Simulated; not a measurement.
**Sb: stress in a strained cell**

Aim: deform Sb (equal xx and yy strain of +1 %) and compute stress, forces and field gradients with LAPW, PAW and all-electron datasets made for the crystal.

Program: an electronic-structure code. Level of theory: DFT PBEsol, scalar-relativistic. These are calculated values, not measurements.

### 1 The system as given

The structure is cubic, space group Fm-3m (No. 225). The conventional cell has a = 4.610 Å, b = 4.610 Å, c = 4.610 Å, α = 90.00°, β = 90.00°, γ = 90.00°. Sb (site symmetry m-3m) has 12 Sb at 3.26 Å as nearest neighbours.

Coordinates:

```
CELL_PARAMETERS angstrom
0.00000 2.30500 2.30500
2.30500 0.00000 2.30500
2.30500 2.30500 0.00000
ATOMIC_POSITIONS crystal
Sb 0.00000 0.00000 0.00000
```

### 2 The deformed structure

Space group Fm-3m before, I4/mmm after.

### 3 LAPW, all electrons

Contents of input.yaml:

```yaml
crystal:
  lattice:
    - [0.0, 2.32805, 2.305]
    - [2.32805, 0.0, 2.305]
    - [2.32805, 2.32805, 0.0]
  atoms:
    - { symbol: Sb, position: [0.0, 0.0, 0.0] }
kpoints:
  mp_grid: { grid: [12, 12, 12] }
  band_path:
    path:
      - [0.0, 0.0, 0.0]
      - [0.0, 0.5, 0.5]
      - [0.25, 0.75, 0.5]
      - [0.0, 0.5, 0.0]
      - [0.0, 0.0, 0.0]
      - [0.5, 0.5, 0.0]
      - [0.3775125, 0.6224875, 0.0]
      - [-0.3775125, 0.3775125, 0.0]
      - [0.0, 0.0, 0.0]
    npoints: 5
scf:
  occupations: { method: fermi_dirac, width: 0.05 }
hamiltonian:
  xc: pbesol
  pseudopotentials: { kind: all_electron, lapw: { basis_error: 0.001 } }
output:
  forces: true
  stress: true
  eigenvalues: true
```

On the command line:

```bash
$ dft run input.yaml --threads 1 --pin off --max-ram 3072MiB --backend cpu --events-out ev --progress --plain --runs-dir out
```

Standard output (excerpt; [...] marks lines left out):

```text
LAPW: plane waves up to 6.616 Å⁻¹, error target 1.0e-3 eV per atom; small_component_spin mean_spin; Sb in spheres of 1.638 Å, 23 of its electrons in bands, Dirac shells []
[...]
Pseudopotentials: kind: all_electron
Pseudopotential: Sb, LAPW, valence charge 23, Koelling and Harmon's equation, gaussian nucleus
Functional definition: PBEsol
[...]
Crystal: 1 atoms, lattice volume = 24.985 Å³
Basis set: ecut = 166.78936636225689 eV, 113 PW (Γ), exchange–correlation at level 2
Bands: 16, of which v1, the nominal top of the filled ones, is band 12 counted from 1 (11 counted from 0)
Symmetry: 16 space group operations
Space group: I4/mmm (ITA 139), of the structure as read, at distance tolerance 2.9e-5 Å
k-points: 163 of 1728
[...]
SCF iter   1: F=—  HF=-176291.542319 eV  |F-HF|=—  |Δ(HF+E_count)|=         —  Δρ=4.55e-3  dr2=3.17e-3  ethr=1.36e-5  ⟨swp⟩=3.9  Hψ=19219  notcnv=0
[...]
SCF iter   5: F=-176291.531625 eV  HF=-176291.531625 eV  |F-HF|=1.55e-8  |Δ(HF+E_count)|=   1.56e-6  Δρ=9.82e-6  dr2=2.38e-8  ethr=3.43e-8  ⟨swp⟩=2.0  Hψ=7312  notcnv=0
[...]
NSCF: frozen V_eff on 41 k-points
SCF converged after 5 iterations
Free energy (F): -176291.531625 eV
[...]
E sigma→0 (E₀):  -176291.528160 eV
Entropy (-TS):   -0.006930 eV (-6.930 meV/atom)
Fermi energy:    16.009606 eV
[...]
--- Forces (eV/Å), atoms counted from 1 ---
  atom   1  Sb    -0.00000000     0.00000000     0.00000000
[...]
--- Stress (GPa, compression-positive) ---
        3.634584       0.000000       0.000000
        0.000000       3.634584       0.000000
        0.000000       0.000000       3.407594
  P = ⅓ Tr σ = 3.5589 GPa (35.589 kbar)
--- Band table (eV; the first three rows and the last of 163) ---
  k-point 0: bands = ["-128.3256", "-81.3527", "-81.3527", "-81.3507", "-13.3106", "-13.3106", "-13.3074", "-13.2619", "-13.2556", "2.4103", "21.8226", "21.8314", "21.8314", "26.1137", "26.7939", "26.7939"]
[...]
```

Wall time 7.6 s (1 thread of Arm Neoverse V2, shared host); peak memory 0.3 GiB.

This run gives: pressure 3.56 GPa; no gap.

### 4 PAW on the default files

Contents of input.yaml:

```yaml
crystal:
  lattice:
    - [0.0, 2.32805, 2.305]
    - [2.32805, 0.0, 2.305]
    - [2.32805, 2.32805, 0.0]
  atoms:
    - { symbol: Sb, position: [0.0, 0.0, 0.0] }
kpoints:
  mp_grid: { grid: [12, 12, 12] }
scf:
  occupations: { method: fermi_dirac, width: 0.05 }
hamiltonian:
  xc: pbesol
  pseudopotentials: { kind: paw }
output:
  forces: true
  stress: true
  eigenvalues: true
  efg: { contact_densities: true }
  write_density: true
  write_potential: true
  elf: true
  volumetric_format: npy
```

On the command line:

```bash
$ dft run input.yaml --threads 1 --pin off --max-ram 3072MiB --backend cpu --events-out ev --progress --plain --runs-dir out
```

Standard output (excerpt; [...] marks lines left out):

```text
Sb: output.efg is read without spin–orbit coupling, which moves field gradients at and beside such atoms by some per cent and up to a factor of two; PAW files take it under magnetization.noncollinear and magnetization.spin_orbit
[...]
Pseudopotentials: kind: paw
Pseudopotential: Sb, paw, valence charge 15, recommended cutoff 420 eV (normal)
[... 1 set-up line as earlier in the session ...]
[...]
Crystal: 1 atoms, lattice volume = 24.985 Å³
Basis set: ecut = 420 eV, 531 PW (Γ), exchange–correlation on 48×48×48 points (8 copies of the dense FFT grid, shifted against one another)
Bands: 12, of which v1, the nominal top of the filled ones, is band 8 counted from 1 (7 counted from 0)
[... 2 set-up lines as earlier in the session ...]
k-points: 163 of 1728
[...]
SCF converged after 6 iterations
Free energy (F): -6407.804297 eV
[...]
E sigma→0 (E₀):  -6407.800825 eV
Entropy (-TS):   -0.006943 eV (-6.943 meV/atom)
Fermi energy:    12.823155 eV
[...]
--- Forces (eV/Å), atoms counted from 1 ---
  atom   1  Sb    -0.00000000     0.00000000     0.00000000
[...]
--- Stress (GPa, compression-positive) ---
        3.626666       0.000000       0.000000
        0.000000       3.626666       0.000000
        0.000000       0.000000       3.392243
  P = ⅓ Tr σ = 3.5485 GPa (35.485 kbar)
--- PAW observables at the nuclei: V_zz in 10²¹ V/m², potentials from the cell's mean, atoms counted from 1 ---
  atom   1  Sb V_zz =    -0.481564   η = 0.0000   by run symmetry: allowed
            electrostatic potential = -8412.962914 V   contact ρ = 1348219.229910 e/Å³
--- Band table (eV; the first three rows and the last of 163) ---
  k-point 0: bands = ["-16.4952", "-16.4952", "-16.4923", "-16.4467", "-16.4402", "-0.7776", "18.6391", "18.6477", "18.6477", "22.9314", "23.5921", "23.5921"]
[...]
```

Run time: 3.8 s. Hardware: 1 thread of Arm Neoverse V2, shared host; peak memory 0.36 GiB.

Result: pressure 3.55 GPa; no gap; Vzz Sb -0.48 (η = 0.00) (10²¹ V/m²).

The fields are shown in the conventional cell of this run's space group, carried over from its grid by interpolation.

Density in a lattice plane of the grid's cell (edges 3.29 and 4.61 Å, at 0.000 of the third edge), which holds Sb.

Values in e/Å³, 12 rows by 8 columns:
```
 9.70  4.03  0.77  0.26  0.16  0.26  0.77  4.03
 1.29  0.83  0.38  0.18  0.13  0.18  0.38  0.83
 0.33  0.28  0.19  0.14  0.12  0.14  0.19  0.28
 0.13  0.13  0.13  0.13  0.13  0.13  0.13  0.13
 0.08  0.09  0.11  0.14  0.16  0.14  0.11  0.09
 0.07  0.08  0.11  0.15  0.18  0.15  0.11  0.08
 0.08  0.09  0.11  0.14  0.16  0.14  0.11  0.09
 0.13  0.13  0.13  0.13  0.13  0.13  0.13  0.13
 0.33  0.28  0.19  0.14  0.12  0.14  0.19  0.28
 1.29  0.83  0.38  0.18  0.13  0.18  0.38  0.83
 9.70  4.03  0.77  0.26  0.16  0.26  0.77  4.03
23.05  8.90  1.13  0.30  0.18  0.30  1.13  8.90
```
Columns run along the first of these edges and rows up along the second, over one cell in 8 and 12 even steps from the bottom left corner. Atoms in the plane (fractional): Sb at (0.00, 0.00).

ELF in the same plane.

Ten even steps from ' ' (0.00) to '@' (0.43):
```
      --##%%@@@@%%##%%@@@@%%##--    
....--**%%%%@@@@##**##@@@@%%%%**--..
++++##%%%%@@@@%%**++**%%@@@@%%%%##++
%%%%%%@@@@@@%%**++==++**%%@@@@@@%%%%
@@@@@@@@@@%%**++======++**%%@@@@@@@@
@@@@%%%%##**++++======++++**##%%%%@@
**++++++++++++++++++++++++++++++++++
--------====++**********++====------
::::::--==++++**######**++++==--::::
..::::--==++****######****++==--::::
::::::--==++++**######**++++==--::::
--------====++**********++====------
**++++++++++++++++++++++++++++++++++
@@@@%%%%##**++++======++++**##%%%%@@
@@@@@@@@@@%%**++======++**%%@@@@@@@@
%%%%%%@@@@@@%%**++==++**%%@@@@@@%%%%
++++##%%%%@@@@%%**++**%%@@@@%%%%##++
....--**%%%%@@@@##**##@@@@%%%%**--..
      --##%%@@@@%%##%%@@@@%%##--    
      ::**%%@@@@%%##%%@@@@%%**::    
```
Columns run along the first of these edges and rows up along the second, over one cell in 18 and 20 even steps from the bottom left corner. Atoms in the plane (fractional): Sb at (0.00, 0.00).

Both are smooth fields of the valence electrons: close to the nuclei they are not physical.

### 5 All-electron PAW on datasets made for the crystal

input.yaml, as its differences from that of step 4:

```diff
@@ -13,3 +13,3 @@
   xc: pbesol
-  pseudopotentials: { kind: paw }
+  pseudopotentials: { kind: all_electron, datasets: crystal }
 output:
@@ -19,5 +19 @@
   efg: { contact_densities: true }
-  write_density: true
-  write_potential: true
-  elf: true
-  volumetric_format: npy
```

On the command line:

```bash
$ dft run input.yaml --threads 1 --pin off --max-ram 3072MiB --backend cpu --events-out ev --progress --plain --runs-dir out
```

Standard output (excerpt; [...] marks lines left out):

```text
[...]
Sb: output.efg is read without spin–orbit coupling, which moves field gradients at and beside such atoms by some per cent and up to a factor of two; PAW files take it under magnetization.noncollinear and magnetization.spin_orbit
[...]
[... 1 set-up line as earlier in the session ...]
Pseudopotential: Sb, paw, valence charge 15, recommended cutoff 180 eV (normal), Koelling and Harmon's equation, gaussian nucleus
[... 1 set-up line as earlier in the session ...]
[...]
Crystal: 1 atoms, lattice volume = 24.985 Å³
Basis set: ecut = 180 eV, 137 PW (Γ), exchange–correlation on 30×30×30 points (8 copies of the dense FFT grid, shifted against one another)
Bands: 7, of which v1, the nominal top of the filled ones, is band 3 counted from 1 (2 counted from 0)
[... 2 set-up lines as earlier in the session ...]
k-points: 163 of 1728
[...]
Fermi energy:    16.009628 eV
[...]
  The terms above E_closure are by the made datasets' own strengths, without shells solved beside the bands.
--- Forces (eV/Å), atoms counted from 1 ---
  atom   1  Sb     0.00000000     0.00000000     0.00000000
[...]
--- Stress (GPa, compression-positive) ---
        3.634312       0.000000       0.000000
        0.000000       3.634312       0.000000
        0.000000       0.000000       3.407277
  P = ⅓ Tr σ = 3.5586 GPa (35.586 kbar)
  It holds what live shells' own plane waves past their cutoff add
--- PAW observables at the nuclei: V_zz in 10²¹ V/m², potentials from the cell's mean, atoms counted from 1 ---
  atom   1  Sb V_zz =    -0.490254   η = 0.0000   by run symmetry: allowed
            electrostatic potential = -8410.993948 V   contact ρ = 1348090.817292 e/Å³
--- Band table (eV; the first three rows and the last of 163) ---
  k-point 0: bands = ["2.4103", "21.8227", "21.8315", "21.8315", "26.1136"]
[...]
```

Wall time 4.4 s (1 thread of Arm Neoverse V2, shared host); peak memory 0.36 GiB.

Read from it: pressure 3.56 GPa; no gap; Vzz Sb -0.49 (η = 0.00) (10²¹ V/m²).

### 6 Side by side

Stress (GPa, compression positive):

```csv
method,xx,yy,zz,yz,xz,xy
LAPW,3.63,3.63,3.41,0.00,0.00,0.00
PAW,3.63,3.63,3.39,0.00,0.00,0.00
crystal datasets,3.63,3.63,3.41,0.00,0.00,0.00
```

| method | pressure (GPa) | Vzz Sb (10²¹ V/m²) | SCF cycles, all passes |
| --- | --- | --- | --- |
| LAPW | 3.56 | – | 5 |
| PAW | 3.55 | -0.48 | 6 |
| crystal datasets | 3.56 | -0.49 | 7 |

### 7 Results

| quantity | value |
| --- | --- |
| pressure | LAPW 3.56, PAW 3.55, crystal datasets 3.56 GPa |
| largest shear or deviatoric stress (LAPW) | 0.15 GPa |

**Reading.** The largest part of the stress beyond the pressure is 0.15 GPa in size, in the zz component. No run of the undeformed cell stands beside it, so the pressure holds what the given cell had before the change. PAW: stress within 0.02 GPa of LAPW. Crystal datasets: stress within 0.01 GPa of LAPW. Spin-orbit coupling is left out, though the cell holds Sb; in elements this heavy it can shift bands and gaps by tenths of an eV.
